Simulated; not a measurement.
## Nudged elastic band run: Si₆BO₁₆, charge -1

Input file:

```yaml
crystal:
  lattice:
    - [-6.517026, 6.517026, 2.624036]
    - [6.517026, -6.517026, 2.624036]
    - [6.517026, 6.517026, -2.624036]
  atoms:
    - { symbol: Si, position: [0.24322165, 0.4069038, 0.59595769] }
    - { symbol: Si, position: [0.35638685, 0.78076866, 0.17568446] }
    - { symbol: B, position: [0.61207101, 0.18031352, 0.8283168] }
    - { symbol: Si, position: [0.75490042, 0.35908726, 0.15300688] }
    - { symbol: Si, position: [0.19796954, 0.60289329, 0.83336866] }
    - { symbol: Si, position: [0.77825138, 0.6224957, 0.38459195] }
    - { symbol: Si, position: [0.64692732, 0.83461249, 0.42059637] }
    - { symbol: O, position: [0.93362021, 0.16429196, 0.48354754] }
    - { symbol: O, position: [0.07772414, 0.59656158, 0.21632093] }
    - { symbol: O, position: [0.39733963, 0.88624388, 0.7938827] }
    - { symbol: O, position: [0.74861805, 0.51444254, 0.52515162] }
    - { symbol: O, position: [0.0459118, 0.79940662, 0.5099624] }
    - { symbol: O, position: [0.86923151, 0.34957307, 0.7941957] }
    - { symbol: O, position: [0.57327612, 0.0967756, 0.21608784] }
    - { symbol: O, position: [0.46248273, 0.68428527, 0.53474255] }
    - { symbol: O, position: [0.24076148, 0.48736606, 0.75265375] }
    - { symbol: O, position: [0.47928858, 0.75705894, 0.27198734] }
    - { symbol: O, position: [0.52597749, 0.21525843, 0.73452538] }
    - { symbol: O, position: [0.71138864, 0.4809861, 0.2266008] }
    - { symbol: O, position: [0.31562836, 0.30711283, 0.59633335] }
    - { symbol: O, position: [0.30116606, 0.67228093, 0.00898249] }
    - { symbol: O, position: [0.66455981, 0.28165833, -0.01799737] }
    - { symbol: O, position: [0.69843131, 0.71454244, 0.36631498] }
total_charge: -1
basis:
  ecutwfc: 420.0
kpoints:
  mp_grid: { grid: [2, 2, 1] }
hamiltonian:
  xc: pbe
  dispersion: d3bj
  pseudopotentials: { kind: paw, paw: { folder: soft_1 } }
scf:
  occupations: { method: fermi_dirac, width: 0.05 }
  lower_state_search: "off"
  max_iter: 53
neb:
  images: 7
  f_tol: 0.05
  initial_path: idpp
  max_iterations: 12
  spring: { min: 2.0, max: 10.0 }
  final_atoms:
    - { symbol: Si, position: [0.31370556, 0.48827617, 0.61637225] }
    - { symbol: Si, position: [0.33049319, 0.7301073, 0.18438367] }
    - { symbol: B, position: [0.39564567, 0.27757224, 0.56652626] }
    - { symbol: Si, position: [0.73230316, 0.2957556, 0.17085115] }
    - { symbol: Si, position: [0.21524401, 0.64124099, 0.85014426] }
    - { symbol: Si, position: [0.76411793, 0.58687036, 0.38539521] }
    - { symbol: Si, position: [0.70673319, 0.86998528, 0.42078765] }
    - { symbol: O, position: [1.0093133, 0.1987829, 0.49798794] }
    - { symbol: O, position: [0.04748916, 0.50962728, 0.23762225] }
    - { symbol: O, position: [0.39442977, 0.94994715, 0.89328029] }
    - { symbol: O, position: [0.5331489, 0.34777984, 0.46782769] }
    - { symbol: O, position: [0.08504588, 0.82278474, 0.47446865] }
    - { symbol: O, position: [0.93648258, 0.45290105, 0.75525774] }
    - { symbol: O, position: [0.50051666, 0.02402544, 0.23134656] }
    - { symbol: O, position: [0.5180205, 0.73107447, 0.53302494] }
    - { symbol: O, position: [0.32819148, 0.59550039, 0.7632365] }
    - { symbol: O, position: [0.53764561, 0.79220502, 0.27321063] }
    - { symbol: O, position: [0.17337345, 0.01396762, 0.58678541] }
    - { symbol: O, position: [0.72181024, 0.45397384, 0.23226701] }
    - { symbol: O, position: [0.44462499, 0.44303379, 0.65221541] }
    - { symbol: O, position: [0.26581085, 0.62188479, 0.01537984] }
    - { symbol: O, position: [0.68747343, 0.20914631, -0.00229453] }
    - { symbol: O, position: [0.73968229, 0.73334642, 0.365014] }
  order_check: false
```

Command:

```bash
$ dft run input.yaml --threads 1 --pin off --max-ram 3072MiB --backend cpu --events-out ev --progress --plain --runs-dir out
```

Output, in part (warnings, iteration lines):

```
NEB end point (image 0): max|allowed force component| = 2.860e-2 eV/Å (the criterion of neb.relax_end_points is 1.000e-2)
WARN: NEB end point (image 8): max|allowed force component| = 2.298e-1 eV/Å (the criterion of neb.relax_end_points is 1.000e-2). That is over neb.f_tol: it is no minimum, so the barrier can be far off. Relax it first
NEB iter   1: max|band force component| = 4.124e0 eV/Å  barrier→ = 9.7792 eV  barrier← = 11.6313 eV  Δτ_max = 0.2000 Å  (180 SCF iters)
NEB iter   2: max|band force component| = 4.163e0 eV/Å  barrier→ = 8.4527 eV  barrier← = 10.3048 eV  Δτ_max = 0.2000 Å  (110 SCF iters)
NEB iter   3: max|band force component| = 3.973e0 eV/Å  barrier→ = 6.6487 eV  barrier← = 8.5008 eV  Δτ_max = 0.2000 Å  (114 SCF iters)
NEB iter   4: max|band force component| = 4.084e0 eV/Å  barrier→ = 4.6356 eV  barrier← = 6.4877 eV  Δτ_max = 0.1041 Å  (121 SCF iters)
NEB iter   5: max|band force component| = 3.237e0 eV/Å  barrier→ = 3.5946 eV  barrier← = 5.4466 eV  Δτ_max = 0.1038 Å  (111 SCF iters)
NEB iter   6: max|band force component| = 2.519e0 eV/Å  barrier→ = 2.9212 eV  barrier← = 4.7733 eV  Δτ_max = 0.1045 Å  (103 SCF iters)
NEB iter   7: max|band force component| = 1.398e0 eV/Å  barrier→ = 2.6019 eV  barrier← = 4.4540 eV  Δτ_max = 0.1019 Å  (105 SCF iters)
NEB iter   8: max|band force component| = 1.645e0 eV/Å  barrier→ = 2.5099 eV  barrier← = 4.3620 eV  Δτ_max = 0.0509 Å  (108 SCF iters)
NEB iter   9: max|band force component| = 2.161e0 eV/Å  barrier→ = 2.4402 eV  barrier← = 4.2922 eV  Δτ_max = 0.1026 Å  (102 SCF iters)
NEB iter  10: max|band force component| = 1.800e0 eV/Å  barrier→ = 2.3679 eV  barrier← = 4.2199 eV  Δτ_max = 0.2000 Å  (109 SCF iters)
NEB iter  11: max|band force component| = 5.058e0 eV/Å  barrier→ = 2.2670 eV  barrier← = 4.1190 eV  Δτ_max = 0.1037 Å  (118 SCF iters)
NEB iter  12: max|band force component| = 1.771e0 eV/Å  barrier→ = 2.1979 eV  barrier← = 4.0500 eV  Δτ_max = 0.2000 Å  (104 SCF iters)
Error: NEB band did not converge after 12 iterations: max|band force component| = 1.77e0 eV/Å (threshold 5.0e-2); raise `neb.max_iterations` in a new run, which can start from the last band evaluated (`neb.initial_path`, with `crystal.atoms` and `neb.final_atoms` set to its first and last images), …
```

The run ended unconverged. The band didn't meet its force threshold, so its energies are provisional: the largest band force was still 1.77 eV/Å, and over the last iterations the top moved between 2.20 and 2.37 eV. Neighbouring images lie up to 2.0 Å apart, so the band is torn or far too coarse. The end points aren't both relaxed to the band's threshold either. Limits of this set-up: coarse k mesh, no spin, though dangling bonds at a vacancy may carry it, a small cell, in which the defect meets its images, charged cell in a uniform background, uncorrected.

Final band (atoms are numbered from 1 in the order of the input):

| image | path coordinate (Å) | energy (eV) | B3–O10 (Å) | B3–O13 (Å) | B3–O22 (Å) |
| --- | --- | --- | --- | --- | --- |
| 0 | 0.00 | 0.00 | 1.48 | 1.49 | 1.49 |
| 1 | 1.87 | 0.79 | 1.68 | 1.44 | 1.52 |
| 2 | 2.79 | 2.20 | 2.41 | 1.32 | 2.19 |
| 3 | 3.70 | 1.74 | 2.74 | 1.29 | 2.61 |
| 4 | 4.78 | 1.75 | 3.24 | 1.33 | 3.29 |
| 5 | 5.83 | 0.59 | 3.53 | 1.41 | 3.77 |
| 6 | 7.01 | 1.39 | 3.91 | 2.56 | 4.32 |
| 7 | 8.19 | 0.52 | 4.20 | 3.17 | 4.64 |
| 8 | 10.24 | -1.85 | 4.59 | 4.04 | 5.21 |

The run took 22 min on 1 thread of Arm Neoverse V1, on a shared host, peak memory 1.2 GiB.
